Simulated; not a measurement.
# BrH₃NOSi radical: single points with varied inputs, part 2 of 2

Gaussian basis; the settings change from run to run. The steps go on from the part before.

## 7. r2SCANh/def2-TZVPD

Set apart from the defaults: atoms shaken by 0.03 Å, the search for lower states set to full.

in.yaml

```yaml
crystal:
  periodic: [false, false, false]
  atoms:
    - {symbol: N, position_ang: [-0.465539, 1.127824, -0.261257]}
    - {symbol: Si, position_ang: [0.180895, -0.261031, 0.539798]}
    - {symbol: O, position_ang: [1.238958, -0.918598, -0.503278]}
    - {symbol: Br, position_ang: [-1.550600, -1.656324, 1.016868]}
    - {symbol: H, position_ang: [0.162127, 1.688237, -0.822536]}
    - {symbol: H, position_ang: [-1.276211, 1.593786, 0.089534]}
    - {symbol: H, position_ang: [1.818472, -1.646458, -0.176185]}
basis:
  gaussian: {orbitals: def2-TZVPD}
magnetization: {spin_polarized: true, initial_magnetization: 1}
hamiltonian: {xc: {name: r2SCANh}}
scf: {lower_state_search: full}
```

Command:

```console
dft run in.yaml --threads 4 --pin off --events-out ev --progress --plain --max-ram 10444MiB
```

The program printed, shortened:

```text
Functional definition: r2SCANh
  name "r2SCANh"
  cite "Bursch, Neugebauer, Ehlert & Grimme, J. Chem. Phys. 156, 134105 (2022) doi:10.1063/5.0086040"
  cite "Furness, Kaplan, Ning, Perdew & Sun, J. Phys. Chem. Lett. 11, 8208 (2020) doi:10.1021/acs.jpclett.0c02405"
  cite "Furness, Kaplan, Ning, Perdew & Sun, J. Phys. Chem. Lett. 11, 9248 (2020) doi:10.1021/acs.jpclett.0c03077"
  parent r2scan
[...]
1228 factors; their error is unknown
[...]
mean field -81511.00730590 eV, -2995.4742683466 hartree, gradient 5.1e-5 eV, S^2 0.754171; 4 other end points of the search recorded, 0 dependent functions left out
reference -81511.00733071 eV, -2995.4742692583 hartree; 34, 33 occupied and 170, 171 virtual orbitals, 1228 factors
Total energy: -81511.00733071 eV, -2995.4742692583 hartree
```

It took 31 s on 4 threads of Arm Neoverse V1, shared host; peak memory 1.2 GiB.

⟨S²⟩ 0.754.

## 8. BLYP/ANO-RCC-VTZP

This run has a point charge of 0.50 e beside it, D3(BJ) dispersion.

in.yaml

```yaml
crystal:
  periodic: [false, false, false]
  atoms:
    - {symbol: N, position_ang: [-0.457105, 1.090430, -0.258860]}
    - {symbol: Si, position_ang: [0.156315, -0.266008, 0.562279]}
    - {symbol: O, position_ang: [1.247030, -0.909235, -0.485648]}
    - {symbol: Br, position_ang: [-1.579809, -1.631284, 1.006830]}
    - {symbol: H, position_ang: [0.156904, 1.675612, -0.802929]}
    - {symbol: H, position_ang: [-1.272326, 1.577455, 0.073706]}
    - {symbol: H, position_ang: [1.810192, -1.604968, -0.140977]}
basis:
  gaussian: {orbitals: ANO-RCC-VTZP, point_charges: [{charge: 0.50, position_ang: [4.798, 0.528, -0.761]}]}
magnetization: {spin_polarized: true, initial_magnetization: 1}
hamiltonian: {xc: {name: BLYP}, dispersion: d3bj}
output: {forces: true}
```

Same command.

The program printed, shortened:

```text
Functional definition: BLYP
  name "BLYP"
  cite "Becke, Phys. Rev. A 38, 3098 (1988) doi:10.1103/PhysRevA.38.3098"
  cite "Lee, Yang & Parr, Phys. Rev. B 37, 785 (1988) doi:10.1103/PhysRevB.37.785"
[...]
1379 factors; their error is unknown
[...]
mean field -82408.91675520 eV, -3028.4718319836 hartree, gradient 1.7e-5 eV, S^2 0.751836; 0 other end points of the search recorded, 0 dependent functions left out
[...]
reference -82408.91714159 eV, -3028.4718461831 hartree; 34, 33 occupied and 145, 146 virtual orbitals, 1379 factors
Total energy: -82409.28514529 eV, -3028.4853700696 hartree
Relativity: scalar
Atom 0 at    -0.457105     1.090430    -0.258860 Å, force    -0.052732     0.146238    -0.289295 eV/Å
Atom 1 at     0.156315    -0.266008     0.562279 Å, force    -0.399677     0.102114     1.136915 eV/Å
Atom 2 at     1.247030    -0.909235    -0.485648 Å, force     0.747626     0.007631    -1.006727 eV/Å
Atom 3 at    -1.579809    -1.631284     1.006830 Å, force    -0.278389    -0.245640     0.100658 eV/Å
Atom 4 at     0.156904     1.675612    -0.802929 Å, force     0.128013     0.266981    -0.197675 eV/Å
Atom 5 at    -1.272326     1.577455     0.073706 Å, force    -0.287701     0.196789     0.085883 eV/Å
Atom 6 at     1.810192    -1.604968    -0.140977 Å, force     0.180366    -0.472303     0.183203 eV/Å
Dipole moment:     0.067372     0.277139     0.026337 e Å
```

Wall time 7 s (4 threads of Arm Neoverse V1, shared host); peak memory 0.37 GiB.

Largest force 1.254 eV/Å, dipole 1.38 D, ⟨S²⟩ 0.752.

## 9. PBE0/pcseg-2

This run has charge -1, multiplicity 1, coordinates scaled by 1.12, a grid of angular degree 23, D3(BJ) with three-body dispersion.

in.yaml

```yaml
crystal:
  periodic: [false, false, false]
  atoms:
    - {symbol: N, position_ang: [-0.511958, 1.221281, -0.289923]}
    - {symbol: Si, position_ang: [0.175072, -0.297929, 0.629753]}
    - {symbol: O, position_ang: [1.396673, -1.018343, -0.543926]}
    - {symbol: Br, position_ang: [-1.769386, -1.827038, 1.127650]}
    - {symbol: H, position_ang: [0.175733, 1.876685, -0.899281]}
    - {symbol: H, position_ang: [-1.425005, 1.766749, 0.082551]}
    - {symbol: H, position_ang: [2.027415, -1.797564, -0.157895]}
basis:
  gaussian: {orbitals: pcseg-2, final_grid: {core_spheres: 8, valence_spheres: 7, degree: 23}}
total_charge: -1
hamiltonian: {xc: {name: PBE0}, dispersion: d3bjatm}
```

Same command.

The program printed:

```text
Functional definition: PBE0
  name "PBE0"
  cite "Adamo & Barone, J. Chem. Phys. 110, 6158 (1999) doi:10.1063/1.478522"
  cite "Perdew, Burke & Ernzerhof, Phys. Rev. Lett. 77, 3865 (1996) doi:10.1103/PhysRevLett.77.3865"
  parent pbe
  parameter a = 0.25
  parameter kappa = 0.804
  parameter beta = 0.06672455060314922
  exchange = (1 - a)*pbe_x(kappa = kappa, mu = beta*pi^2/3) + a*exact_x
  correlation = pbe_c(beta = beta)
1159 factors; their error is unknown
mean field evaluation 1: about -81495.7301 eV, gradient 4.5e1 eV
mean field evaluation 2: about -81485.9707 eV, gradient 8.0e1 eV
mean field evaluation 4: about -81499.5352 eV, gradient 2.2e0 eV
mean field evaluation 8: about -81499.9336 eV, gradient 4.1e-1 eV
mean field evaluation 16: about -81499.9338 eV, gradient 4.1e-5 eV
mean field -81499.93377426 eV, -2995.0673235648 hartree, gradient 4.1e-5 eV, S^2 0.000000; 0 other end points of the search recorded, 0 dependent functions left out
reference -81499.93380769 eV, -2995.0673247934 hartree; 34, 34 occupied and 145, 145 virtual orbitals, 1159 factors
Total energy: -81500.06855642 eV, -2995.0722767180 hartree
```

Wall time 1.4 s (4 threads of Arm Neoverse V1, shared host); peak memory 0.42 GiB.

## 10. wB97/def2-mTZVPP

Set apart from the defaults: multiplicity 4, atoms shaken by 0.08 Å, a point charge of 2.00 e beside it.

in.yaml

```yaml
crystal:
  periodic: [false, false, false]
  atoms:
    - {symbol: N, position_ang: [-0.552940, 1.192818, -0.284402]}
    - {symbol: Si, position_ang: [0.089300, -0.215270, 0.567754]}
    - {symbol: O, position_ang: [1.353551, -0.832920, -0.660234]}
    - {symbol: Br, position_ang: [-1.583545, -1.530271, 1.014620]}
    - {symbol: H, position_ang: [0.102962, 1.587295, -0.918063]}
    - {symbol: H, position_ang: [-1.228257, 1.661941, 0.163596]}
    - {symbol: H, position_ang: [1.858019, -1.545708, -0.153323]}
basis:
  gaussian: {orbitals: def2-mTZVPP, point_charges: [{charge: 2.00, position_ang: [6.275, -0.582, -0.320]}]}
magnetization: {spin_polarized: true, initial_magnetization: 3}
hamiltonian: {xc: {name: wB97}}
output: {forces: true}
```

Same command.

The program printed, shortened:

```text
Functional definition: wB97
  name "wB97"
  cite "Chai & Head-Gordon, J. Chem. Phys. 128, 084106 (2008) doi:10.1063/1.2834918"
  cite "Becke, J. Chem. Phys. 107, 8554 (1997) doi:10.1063/1.475007"
[...]
  # The coefficients of nought are those of the uniform gas.
[...]
      + integral(e_c_pw_opposite_spin*poly(b97_u_opposite, 1, cos1, cos2, cos3, cos4))
1089 factors; their error is unknown
426 factors; integrals over basis functions are off by at most 7.7e-6 eV
[...]
mean field -81509.39541127 eV, -2995.4150323115 hartree, gradient 3.3e-5 eV, S^2 3.762193; 6 other end points of the search recorded, 0 dependent functions left out
[...]
reference -81509.39540797 eV, -2995.4150321904 hartree; 35, 32 occupied and 91, 94 virtual orbitals, 1089 factors
Total energy: -81509.39540797 eV, -2995.4150321904 hartree
Atom 0 at    -0.552940     1.192818    -0.284402 Å, force     2.812429    -2.243102    -2.308637 eV/Å
Atom 1 at     0.089300    -0.215270     0.567754 Å, force     2.576102    -3.212812     2.350692 eV/Å
Atom 2 at     1.353551    -0.832920    -0.660234 Å, force     0.544021     0.714148     0.321047 eV/Å
Atom 3 at    -1.583545    -1.530271     1.014620 Å, force    -0.974170    -0.070428    -0.102928 eV/Å
Atom 4 at     0.102962     1.587295    -0.918063 Å, force    -0.131659     1.100547    -1.495771 eV/Å
Atom 5 at    -1.228257     1.661941     0.163596 Å, force    -3.400138     2.883108     1.642903 eV/Å
Atom 6 at     1.858019    -1.545708    -0.153323 Å, force    -1.128418     0.884552    -0.405695 eV/Å
Dipole moment:    -0.915388     1.008994    -0.195373 e Å
```

Wall time 18 s (4 threads of Arm Neoverse V1, shared host); peak memory 0.53 GiB.

Largest force 4.751 eV/Å, dipole 6.61 D, ⟨S²⟩ 3.762.

## 11. All runs side by side

```
             level  charge  multiplicity               geometry  functions  energy (eV)   time
BHLYP/x2c-TZVPPall       0             2                relaxed        194   -82404.336  7.5 s
       PBE/cc-pVDZ       0             2                relaxed         88   -81492.406  5.5 s
  wB97/aug-cc-pVDZ       0             2                relaxed        136   -81514.401    9 s
 BHLYP/aug-cc-pVDZ       0             2                relaxed        136   -81509.634   11 s
   PBE0/def2-mTZVP       0             2                relaxed        110   -81498.012  2.5 s
r2SCANh/def2-TZVPD       0             2                 shaken        204   -81511.007   31 s
 BLYP/ANO-RCC-VTZP       0             2  relaxed, point charge        179   -82409.285    7 s
      PBE0/pcseg-2      -1             1                 scaled        179   -81500.069  1.4 s
  wB97/def2-mTZVPP       0             4   shaken, point charge        126   -81509.395   18 s
```

## 12. Summary of results

This closing draws on all 2 parts.

```
                                         quantity                     value
                                             runs                         9
                                         quickest       PBE0/pcseg-2, 1.4 s
                                          slowest  r2SCANh/def2-TZVPD, 31 s
spread of total energies, same state and geometry                  911.9 eV
                  dipole, same state and geometry            2.11 to 2.29 D
```

What this shows: Run time spans a factor of 21, from PBE0/pcseg-2 to r2SCANh/def2-TZVPD. The jobs differ in tasks and options as well as level. Total energies at one charge and spin differ by 912 eV between levels, so only differences within one level mean anything. Some of these runs are scalar-relativistic and others not, which shifts the totals of all-electron atoms past neon by several eV an atom and more; core potentials, where a basis has them, take the core out of the total altogether. At the PBE0-D4/def2-TZVP geometry and in the same state, the sound runs without point charges leave forces up to 1.73 eV/Å (PBE/cc-pVDZ). At that geometry and state the dipole changes by 9 % between the lowest and highest value.
